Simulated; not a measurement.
# TiH+ (triplet): one geometry, many settings

Aim: run TiH+ (triplet) at one geometry under a spread of methods and options, and see what each costs and gives.

Program: an electronic-structure code, Gaussian basis. Level of theory: the settings change from run to run. These are calculated values, not measurements.

32 further runs of the same task are left out: 12 for a known fault of the program, 12 that didn't finish, 8 set aside as unsound or not needed.

## (1) What is computed

The geometry is a PBE0/def2-TZVP stationary point (not a proven minimum) of the parent state, kept for this charge and spin.

2 atoms, charge 1, spin multiplicity 3.

Atoms are counted from 1 here; the program's logs count them from 0.

Bond lengths: Ti1–H2 1.754 Å.

Coordinates:

```xyz
2
charge 1, multiplicity 3
Ti    0.0000    0.0000    0.0000
H     0.0000    0.0000    1.7540
```

## (2) CCSDT(Q) on UHF/def2-TZVP

Contents of in.yaml:

```yaml
crystal:
  periodic: [false, false, false]
  atoms:
    - {symbol: Ti, position_ang: [0.000000, 0.000000, 0.000000]}
    - {symbol: H, position_ang: [0.000000, 0.000000, 1.753968]}
basis:
  gaussian: {orbitals: def2-TZVP}
total_charge: 1
magnetization: {spin_polarized: true, initial_magnetization: 2}
correlation: {method: ccsdt_q, electrons: outside_noble_gas}
```

The run is started by

```bash
> dft run in.yaml --threads 1 --pin off --events-out ev --progress --plain --max-ram 2393MiB
```

What it wrote:

```text
Functional definition: HF
  name "HF"
  cite "Fock, Z. Phys. 61, 126 (1930) doi:10.1007/BF01340294"
  parent pbe
  exchange = exact_x
  correlation = 0
760 factors; integrals over basis functions are off by at most 2.1e-7 eV
mean field evaluation 1: about -23092.2140 eV, gradient 1.3e1 eV
mean field evaluation 2: about -23092.2145 eV, gradient 1.3e1 eV
mean field evaluation 4: about -23093.7212 eV, gradient 2.7e0 eV
mean field evaluation 8: about -23094.5013 eV, gradient 1.5e0 eV
mean field evaluation 16: about -23095.2566 eV, gradient 4.0e-5 eV
mean field evaluation 32: about -23095.3200 eV, gradient 1.7e-6 eV
mean field evaluation 64: about -23090.8354 eV, gradient 1.8e1 eV
mean field evaluation 96: about -23095.2566 eV, gradient 2.9e-3 eV
mean field evaluation 128: about -23095.3196 eV, gradient 2.2e-1 eV
mean field evaluation 160: about -23095.2558 eV, gradient 6.0e-1 eV
mean field evaluation 192: about -23095.2564 eV, gradient 4.9e-1 eV
mean field evaluation 224: about -23095.0796 eV, gradient 6.9e-2 eV
mean field evaluation 256: about -23095.0553 eV, gradient 6.2e-2 eV
mean field evaluation 288: about -23094.5998 eV, gradient 1.9e0 eV
mean field evaluation 320: about -23094.5080 eV, gradient 7.3e-1 eV
mean field evaluation 352: about -23087.7759 eV, gradient 1.9e1 eV
mean field evaluation 384: about -23092.7539 eV, gradient 7.3e0 eV
mean field evaluation 416: about -23092.6167 eV, gradient 2.0e0 eV
mean field evaluation 448: about -23092.8440 eV, gradient 7.3e0 eV
mean field evaluation 480: about -23094.8887 eV, gradient 4.6e0 eV
mean field evaluation 512: about -23094.7999 eV, gradient 6.2e-1 eV
mean field evaluation 544: about -23094.5808 eV, gradient 2.8e0 eV
mean field evaluation 576: about -23093.7204 eV, gradient 2.7e0 eV
mean field evaluation 608: about -23092.8566 eV, gradient 8.5e-1 eV
mean field evaluation 640: about -23093.0493 eV, gradient 7.7e-1 eV
mean field evaluation 672: about -23092.8907 eV, gradient 8.1e-1 eV
mean field evaluation 704: about -23092.6373 eV, gradient 3.5e0 eV
mean field evaluation 736: about -23092.7769 eV, gradient 1.7e-1 eV
mean field evaluation 768: about -23091.9764 eV, gradient 3.7e-1 eV
mean field evaluation 800: about -23091.9476 eV, gradient 4.8e-4 eV
mean field evaluation 832: about -23091.8934 eV, gradient 1.1e-2 eV
mean field evaluation 864: about -23094.4120 eV, gradient 2.1e0 eV
mean field evaluation 896: about -23091.0598 eV, gradient 4.0e-4 eV
mean field evaluation 928: about -23095.0553 eV, gradient 1.8e-4 eV
mean field evaluation 960: about -23094.0703 eV, gradient 5.5e0 eV
mean field evaluation 992: about -23094.8105 eV, gradient 6.6e-4 eV
mean field evaluation 1024: about -23093.7339 eV, gradient 1.9e0 eV
mean field evaluation 1056: about -23089.6429 eV, gradient 9.6e0 eV
mean field evaluation 1088: about -23091.7439 eV, gradient 5.3e0 eV
mean field evaluation 1120: about -23093.5472 eV, gradient 3.1e0 eV
mean field evaluation 1152: about -23092.0011 eV, gradient 1.3e-2 eV
mean field -23095.32001790 eV, -848.7373560876 hartree, gradient 1.8e-6 eV, S^2 2.010359; 26 other end points of the search recorded, 0 dependent functions left out
determinant -23095.32001790 eV, -848.7373560876 hartree, with singles and doubles -23096.64639785 eV, -848.7860996519 hartree
determinant -23095.25661908 eV, -848.7350262239 hartree, with singles and doubles -23096.59132277 eV, -848.7840756800 hartree
determinant -23095.07970020 eV, -848.7285245752 hartree, with singles and doubles -23096.53219495 eV, -848.7819027725 hartree
determinant -23095.05528587 eV, -848.7276273649 hartree, with singles and doubles -23096.34920435 eV, -848.7751779922 hartree
determinant -23094.81047101 eV, -848.7186305848 hartree, with singles and doubles -23096.32251077 eV, -848.7741970210 hartree
determinant -23094.44796188 eV, -848.7053086199 hartree, with singles and doubles -23096.02483050 eV, -848.7632574731 hartree
determinant -23093.84753703 eV, -848.6832434137 hartree, with singles and doubles -23095.42112427 eV, -848.7410716783 hartree
determinant -23092.90754403 eV, -848.6486993083 hartree, with singles and doubles -23093.68739707 eV, -848.6773583786 hartree
determinant -23092.78007389 eV, -848.6440148670 hartree, with singles and doubles -23093.60091577 eV, -848.6741802497 hartree
determinant -23092.00182981 eV, -848.6154149246 hartree, with singles and doubles -23093.18145040 eV, -848.6587651815 hartree
determinant -23091.94764597 eV, -848.6134237052 hartree, with singles and doubles -23093.09107016 eV, -848.6554437691 hartree
determinant -23091.89341049 eV, -848.6114305880 hartree, with singles and doubles -23092.97002604 eV, -848.6509954796 hartree
determinant -23095.32001790 eV, -848.7373560876 hartree, with singles and doubles -23096.65178286 eV, -848.7862975473 hartree
determinant -23095.25661908 eV, -848.7350262239 hartree, with singles and doubles -23096.60133035 eV, -848.7844434515 hartree
determinant -23095.07970020 eV, -848.7285245752 hartree, with singles and doubles -23096.56940931 eV, -848.7832703750 hartree
determinant -23095.05528587 eV, -848.7276273649 hartree, with singles and doubles -23096.34966581 eV, -848.7751949504 hartree
determinant -23094.81047101 eV, -848.7186305848 hartree, with singles and doubles -23096.42328986 eV, -848.7779005843 hartree
9 core orbitals not correlated: weight in the atoms' cores, before any rotation towards them, 0.999 or more for the frozen orbitals, at most 0.000 for the correlated occupied ones
reference -23095.32001790 eV, -848.7373560876 hartree; 3, 1 occupied and 39, 41 virtual orbitals, 760 factors
second order -0.98897298 eV of doubles, -0.00000000 eV of singles
cycle   1  -1.18715733 eV  change   -2.0e-1 eV  update   4.7e-2
cycle   2  -1.31032640 eV  change   -1.2e-1 eV  update   2.5e-2
cycle   3  -1.34688236 eV  change   -3.7e-2 eV  update   1.6e-2
cycle   4  -1.35771314 eV  change   -1.1e-2 eV  update   9.0e-3
cycle   5  -1.36251636 eV  change   -4.8e-3 eV  update   4.6e-3
cycle   6  -1.36505760 eV  change   -2.5e-3 eV  update   3.0e-3
cycle   7  -1.36590392 eV  change   -8.5e-4 eV  update   1.9e-3
cycle   8  -1.36714553 eV  change   -1.2e-3 eV  update   1.6e-3
cycle   9  -1.36756194 eV  change   -4.2e-4 eV  update   1.4e-3
cycle  10  -1.36806394 eV  change   -5.0e-4 eV  update   1.3e-3
cycle  11  -1.36876456 eV  change   -7.0e-4 eV  update   1.2e-3
cycle  12  -1.36958582 eV  change   -8.2e-4 eV  update   1.1e-3
cycle  13  -1.37023193 eV  change   -6.5e-4 eV  update   1.0e-3
cycle  14  -1.37073575 eV  change   -5.0e-4 eV  update   8.3e-4
cycle  15  -1.37150122 eV  change   -7.7e-4 eV  update   7.0e-4
cycle  16  -1.37253494 eV  change   -1.0e-3 eV  update   5.6e-4
cycle  17  -1.37313855 eV  change   -6.0e-4 eV  update   4.3e-4
cycle  18  -1.37346407 eV  change   -3.3e-4 eV  update   3.1e-4
cycle  19  -1.37352873 eV  change   -6.5e-5 eV  update   1.8e-4
cycle  20  -1.37356016 eV  change   -3.1e-5 eV  update   1.3e-4
cycle  21  -1.37360398 eV  change   -4.4e-5 eV  update   9.8e-5
cycle  22  -1.37362584 eV  change   -2.2e-5 eV  update   7.4e-5
cycle  23  -1.37361805 eV  change    7.8e-6 eV  update   5.0e-5
cycle  24  -1.37362036 eV  change   -2.3e-6 eV  update   3.9e-5
cycle  25  -1.37362609 eV  change   -5.7e-6 eV  update   3.2e-5
cycle  26  -1.37362628 eV  change   -1.9e-7 eV  update   2.7e-5
cycle  27  -1.37362230 eV  change    4.0e-6 eV  update   2.3e-5
cycle  28  -1.37361253 eV  change    9.8e-6 eV  update   1.9e-5
cycle  29  -1.37360453 eV  change    8.0e-6 eV  update   1.6e-5
cycle  30  -1.37359008 eV  change    1.4e-5 eV  update   1.3e-5
cycle  31  -1.37357672 eV  change    1.3e-5 eV  update   1.0e-5
cycle  32  -1.37356529 eV  change    1.1e-5 eV  update   8.1e-6
cycle  33  -1.37355570 eV  change    9.6e-6 eV  update   6.3e-6
cycle  34  -1.37355059 eV  change    5.1e-6 eV  update   4.6e-6
cycle  35  -1.37354702 eV  change    3.6e-6 eV  update   3.5e-6
cycle  36  -1.37354424 eV  change    2.8e-6 eV  update   2.6e-6
cycle  37  -1.37354222 eV  change    2.0e-6 eV  update   1.8e-6
cycle  38  -1.37354184 eV  change    3.8e-7 eV  update   8.9e-7
cycle  39  -1.37354179 eV  change    4.5e-8 eV  update   5.7e-7
cycle  40  -1.37354179 eV  change  -4.2e-10 eV  update   4.0e-7
cycle  41  -1.37354182 eV  change   -2.8e-8 eV  update   2.9e-7
cycle  42  -1.37354183 eV  change   -3.3e-9 eV  update   2.3e-7
cycle  43  -1.37354185 eV  change   -2.8e-8 eV  update   1.7e-7
cycle  44  -1.37354192 eV  change   -7.1e-8 eV  update   1.4e-7
cycle  45  -1.37354198 eV  change   -6.0e-8 eV  update   1.1e-7
perturbative correction -0.00041909 eV, -0.0000154013 hartree
Total energy: -23096.69397897 eV, -848.7878482258 hartree
```

It took 24 s on 1 thread of Arm Neoverse V2, shared host.

From the report: ⟨S²⟩ of the determinant 2.010 (pure triplet: 2.00); correlation -1.3740 eV; T1 0.037; largest double amplitude 0.08.

## (3) NEVPT4(SD)(2,3)/def2-SVPD

Contents of in.yaml:

```yaml
crystal:
  periodic: [false, false, false]
  atoms:
    - {symbol: Ti, position_ang: [0.000000, 0.000000, 0.000000]}
    - {symbol: H, position_ang: [0.000000, 0.000000, 1.753968]}
basis:
  gaussian: {orbitals: def2-SVPD}
total_charge: 1
magnetization: {spin_polarized: false, initial_magnetization: 2}
correlation: {method: fic_nevpt4_sd, electrons: outside_noble_gas, active_space: {window: {electrons: 2, orbitals: 3}}}
```

The command is unchanged.

What it wrote:

```text
Functional definition: HF
  name "HF"
  cite "Fock, Z. Phys. 61, 126 (1930) doi:10.1007/BF01340294"
  parent pbe
  exchange = exact_x
  correlation = 0
439 factors; integrals over basis functions are off by at most 1.5e-3 eV
mean field evaluation 1: about -23089.2320 eV, gradient 1.4e1 eV
mean field evaluation 2: about -23089.2424 eV, gradient 1.4e1 eV
mean field evaluation 4: about -23090.9000 eV, gradient 2.3e0 eV
mean field evaluation 8: about -23091.5650 eV, gradient 1.8e0 eV
mean field evaluation 16: about -23092.2226 eV, gradient 5.1e-2 eV
mean field evaluation 32: about -23092.2900 eV, gradient 1.4e-3 eV
mean field evaluation 64: about -23091.9293 eV, gradient 3.9e-6 eV
mean field evaluation 96: about -23092.1001 eV, gradient 5.9e-1 eV
mean field evaluation 128: about -23092.2893 eV, gradient 2.9e-1 eV
mean field evaluation 160: about -23092.1860 eV, gradient 1.9e0 eV
mean field evaluation 192: about -23092.0684 eV, gradient 1.6e0 eV
mean field evaluation 224: about -23091.9960 eV, gradient 1.4e0 eV
mean field evaluation 256: about -23092.0408 eV, gradient 7.2e-1 eV
mean field evaluation 288: about -23091.5433 eV, gradient 1.8e0 eV
mean field evaluation 320: about -23092.2227 eV, gradient 4.6e-6 eV
mean field -23092.29002826 eV, -848.6260060222 hartree, gradient 3.1e-6 eV, S^2 2.000000; 20 other end points of the search recorded, 0 dependent functions left out
reference -23092.22269231 eV, -848.6235314717 hartree; 12, 10 occupied and 30, 32 virtual orbitals, 439 factors
state -23092.29002826 eV, -848.6260060222 hartree
state -23092.29002826 eV, -848.6260060222 hartree; corrected -23093.50318103 eV, -848.6705885642 hartree
WARN: 1 active orbitals are nearly empty or full. The corrections depend on them more than the energy does, and are more stable in an active space without them
Total energy: -23093.50318103 eV, -848.6705885642 hartree
```

It took 3.5 s on 1 thread of Arm Neoverse V2, shared host.

From the report: 9 determinants; active occupations 1.00, 1.00, 0.00. The report marks this result as in doubt.

## (4) CASCI(4,7)/6-31G*

Contents of in.yaml:

```yaml
crystal:
  periodic: [false, false, false]
  atoms:
    - {symbol: Ti, position_ang: [0.000000, 0.000000, 0.000000]}
    - {symbol: H, position_ang: [0.000000, 0.000000, 1.753968]}
basis:
  gaussian: {orbitals: "6-31G*"}
total_charge: 1
magnetization: {spin_polarized: false, initial_magnetization: 2}
correlation: {active_space: {window: {electrons: 4, orbitals: 7}, fixed_orbitals: true}}
scf: {lower_state_search: off}
output: {forces: true}
```

Launched as before.

What it wrote:

```text
Functional definition: HF
  name "HF"
  cite "Fock, Z. Phys. 61, 126 (1930) doi:10.1007/BF01340294"
  parent pbe
  exchange = exact_x
  correlation = 0
these checks for a lower state are left out or cut short: starts, cluster_reference, orbital_swaps, neighbouring_geometries, increment
400 factors; integrals over basis functions are off by at most 5.6e-4 eV
mean field evaluation 1: about -23090.5231 eV, gradient 1.4e1 eV
mean field evaluation 2: about -23090.5310 eV, gradient 1.4e1 eV
mean field evaluation 4: about -23092.0722 eV, gradient 2.6e0 eV
mean field evaluation 8: about -23092.4767 eV, gradient 2.0e0 eV
mean field evaluation 16: about -23093.3551 eV, gradient 1.6e-2 eV
mean field evaluation 32: about -23093.4146 eV, gradient 2.0e-3 eV
mean field -23093.41461328 eV, -848.6673337592 hartree, gradient 2.0e-6 eV, S^2 2.000000; 1 other end points of the search recorded, 0 dependent functions left out
reference -23093.41461328 eV, -848.6673337592 hartree; 12, 10 occupied and 26, 28 virtual orbitals, 400 factors
state -23093.45443366 eV, -848.6687971314 hartree
the calculation of the forces begins
Total energy: -23093.45443366 eV, -848.6687971314 hartree
Atom 0 at     0.000000     0.000000     0.000000 Å, force    -0.000000     0.000000    -0.177974 eV/Å
Atom 1 at     0.000000     0.000000     1.753968 Å, force     0.000000    -0.000000     0.177974 eV/Å
Dipole moment:    -0.000000    -0.000000    -1.026361 e Å
Checks for a lower state left out: starts, cluster_reference, orbital_swaps, neighbouring_geometries, increment
```

It took 0.66 s on 1 thread of Arm Neoverse V2, shared host.

From the report: 220 determinants; active occupations 2.00, 1.00, 1.00, 0.00, 0.00, 0.00, 0.00.

## (5) CCSD(T) on UHF/pcseg-2

Contents of in.yaml:

```yaml
crystal:
  periodic: [false, false, false]
  atoms:
    - {symbol: Ti, position_ang: [0.000000, 0.000000, 0.000000]}
    - {symbol: H, position_ang: [0.000000, 0.000000, 1.753968]}
basis:
  gaussian: {orbitals: pcseg-2}
total_charge: 1
magnetization: {spin_polarized: true, initial_magnetization: 2}
correlation: {method: ccsd_t, electrons: outside_noble_gas}
```

Launched as before.

What it wrote:

```text
Functional definition: HF
  name "HF"
  cite "Fock, Z. Phys. 61, 126 (1930) doi:10.1007/BF01340294"
  parent pbe
  exchange = exact_x
  correlation = 0
530 factors; integrals over basis functions are off by at most 1.3e-3 eV
mean field evaluation 1: about -23092.1816 eV, gradient 1.4e1 eV
mean field evaluation 2: about -23092.1813 eV, gradient 1.4e1 eV
mean field evaluation 4: about -23093.7779 eV, gradient 2.8e0 eV
mean field evaluation 8: about -23094.5441 eV, gradient 1.6e0 eV
mean field evaluation 16: about -23095.3058 eV, gradient 4.3e-5 eV
mean field evaluation 32: about -23095.3661 eV, gradient 1.3e-4 eV
mean field evaluation 64: about -23095.3025 eV, gradient 3.1e-1 eV
mean field evaluation 96: about -23095.1243 eV, gradient 1.1e-5 eV
mean field evaluation 128: about -23095.3658 eV, gradient 1.0e-1 eV
mean field evaluation 160: about -23095.3584 eV, gradient 6.7e-1 eV
mean field evaluation 192: about -23095.3648 eV, gradient 8.7e-1 eV
mean field evaluation 224: about -23095.3119 eV, gradient 3.6e-3 eV
mean field evaluation 256: about -23095.3661 eV, gradient 5.2e-4 eV
mean field evaluation 288: about -23094.5506 eV, gradient 1.1e0 eV
mean field evaluation 320: about -23095.1049 eV, gradient 3.0e0 eV
mean field evaluation 352: about -23095.1461 eV, gradient 2.0e-1 eV
mean field evaluation 384: about -23092.6257 eV, gradient 2.8e0 eV
mean field evaluation 416: about -23092.2000 eV, gradient 1.8e0 eV
mean field evaluation 448: about -23092.1895 eV, gradient 3.7e0 eV
mean field evaluation 480: about -23092.8475 eV, gradient 7.7e-1 eV
mean field evaluation 512: about -23095.1069 eV, gradient 2.8e-1 eV
mean field evaluation 544: about -23095.1074 eV, gradient 2.7e-1 eV
mean field evaluation 576: about -23094.4468 eV, gradient 1.9e-1 eV
mean field evaluation 608: about -23095.0778 eV, gradient 1.0e0 eV
mean field evaluation 640: about -23094.8367 eV, gradient 2.1e0 eV
mean field evaluation 672: about -23093.1114 eV, gradient 9.3e-1 eV
mean field evaluation 704: about -23092.7485 eV, gradient 1.0e0 eV
mean field evaluation 736: about -23092.7608 eV, gradient 3.4e0 eV
mean field evaluation 768: about -23092.7713 eV, gradient 5.3e-3 eV
mean field evaluation 800: about -23091.9409 eV, gradient 2.8e0 eV
mean field evaluation 832: about -23092.0377 eV, gradient 1.2e-2 eV
mean field evaluation 864: about -23091.9906 eV, gradient 1.6e-1 eV
mean field evaluation 896: about -23091.6332 eV, gradient 6.3e0 eV
mean field evaluation 928: about -23091.1254 eV, gradient 2.6e-3 eV
mean field evaluation 960: about -23095.1243 eV, gradient 2.8e-3 eV
mean field evaluation 992: about -23094.4492 eV, gradient 2.3e-2 eV
mean field evaluation 1024: about -23094.8515 eV, gradient 1.6e-1 eV
mean field evaluation 1056: about -23093.8820 eV, gradient 7.4e-3 eV
mean field evaluation 1088: about -23093.6794 eV, gradient 2.0e0 eV
mean field evaluation 1120: about -23089.4414 eV, gradient 5.8e-2 eV
mean field evaluation 1152: about -23092.8695 eV, gradient 8.6e-3 eV
mean field evaluation 1184: about -23092.9105 eV, gradient 1.6e0 eV
mean field evaluation 1216: about -23093.3989 eV, gradient 2.8e0 eV
mean field evaluation 1248: about -23095.1104 eV, gradient 2.0e-3 eV
mean field evaluation 1280: about -23095.2247 eV, gradient 9.5e-1 eV
mean field evaluation 1312: about -23094.4491 eV, gradient 9.4e-3 eV
mean field evaluation 1344: about -23095.1103 eV, gradient 4.7e-2 eV
mean field evaluation 1376: about -23094.2609 eV, gradient 2.8e0 eV
mean field evaluation 1408: about -23091.9585 eV, gradient 5.5e-2 eV
mean field -23095.36605613 eV, -848.7390479614 hartree, gradient 6.5e-7 eV, S^2 2.010616; 30 other end points of the search recorded, 0 dependent functions left out
determinant -23095.36605613 eV, -848.7390479614 hartree, with singles and doubles -23096.85312366 eV, -848.7936966853 hartree
determinant -23095.30581957 eV, -848.7368343088 hartree, with singles and doubles -23096.78946421 eV, -848.7913572434 hartree
determinant -23095.12427463 eV, -848.7301626552 hartree, with singles and doubles -23096.55665596 eV, -848.7828016983 hartree
determinant -23095.11039633 eV, -848.7296526370 hartree, with singles and doubles -23096.71327470 eV, -848.7885573308 hartree
determinant -23094.85335558 eV, -848.7202065639 hartree, with singles and doubles -23096.51365921 eV, -848.7812215966 hartree
determinant -23094.44911446 eV, -848.7053509764 hartree, with singles and doubles -23096.19905541 eV, -848.7696601205 hartree
determinant -23093.88197124 eV, -848.6845088477 hartree, with singles and doubles -23095.64191502 eV, -848.7491855887 hartree
determinant -23092.86947187 eV, -848.6473001821 hartree, with singles and doubles -23093.76377288 eV, -848.6801651379 hartree
determinant -23092.77129398 eV, -848.6436922111 hartree, with singles and doubles -23093.68221936 eV, -848.6771681016 hartree
determinant -23092.43743078 eV, -848.6314229650 hartree, with singles and doubles -23093.99813882 eV, -848.6887779276 hartree
determinant -23092.09471386 eV, -848.6188283505 hartree, with singles and doubles -23093.31998067 eV, -848.6638560751 hartree
determinant -23092.03768187 eV, -848.6167324636 hartree, with singles and doubles -23093.25949727 eV, -848.6616333514 hartree
determinant -23091.99485945 eV, -848.6151587684 hartree, with singles and doubles -23093.20019794 eV, -848.6594541409 hartree
determinant -23091.95918549 eV, -848.6138477745 hartree, with singles and doubles -23093.06285055 eV, -848.6544067176 hartree
determinant -23095.36605613 eV, -848.7390479614 hartree, with singles and doubles -23096.82889458 eV, -848.7928062828 hartree
determinant -23095.30581957 eV, -848.7368343088 hartree, with singles and doubles -23096.77589242 eV, -848.7908584895 hartree
determinant -23095.12427463 eV, -848.7301626552 hartree, with singles and doubles -23096.53683210 eV, -848.7820731849 hartree
determinant -23095.11039633 eV, -848.7296526370 hartree, with singles and doubles -23096.72481660 eV, -848.7889814878 hartree
determinant -23094.85335558 eV, -848.7202065639 hartree, with singles and doubles -23096.57285613 eV, -848.7833970433 hartree
9 core orbitals not correlated: weight in the atoms' cores, before any rotation towards them, 0.999 or more for the frozen orbitals, at most 0.000 for the correlated occupied ones
reference -23095.36605613 eV, -848.7390479614 hartree; 3, 1 occupied and 58, 60 virtual orbitals, 530 factors
second order -1.11992848 eV of doubles, -0.00000000 eV of singles
cycle   1  -1.46283815 eV  change    3.0e-7 eV  update   4.4e-6
perturbative correction -0.02760002 eV, -0.0010142819 hartree
Total energy: -23096.85649430 eV, -848.7938205537 hartree
```

It took 25 s on 1 thread of Arm Neoverse V2, shared host.

From the report: ⟨S²⟩ of the determinant 2.011 (pure triplet: 2.00); correlation -1.4904 eV; T1 0.032; largest double amplitude 0.04.

(Continued in part 2 of 2.)
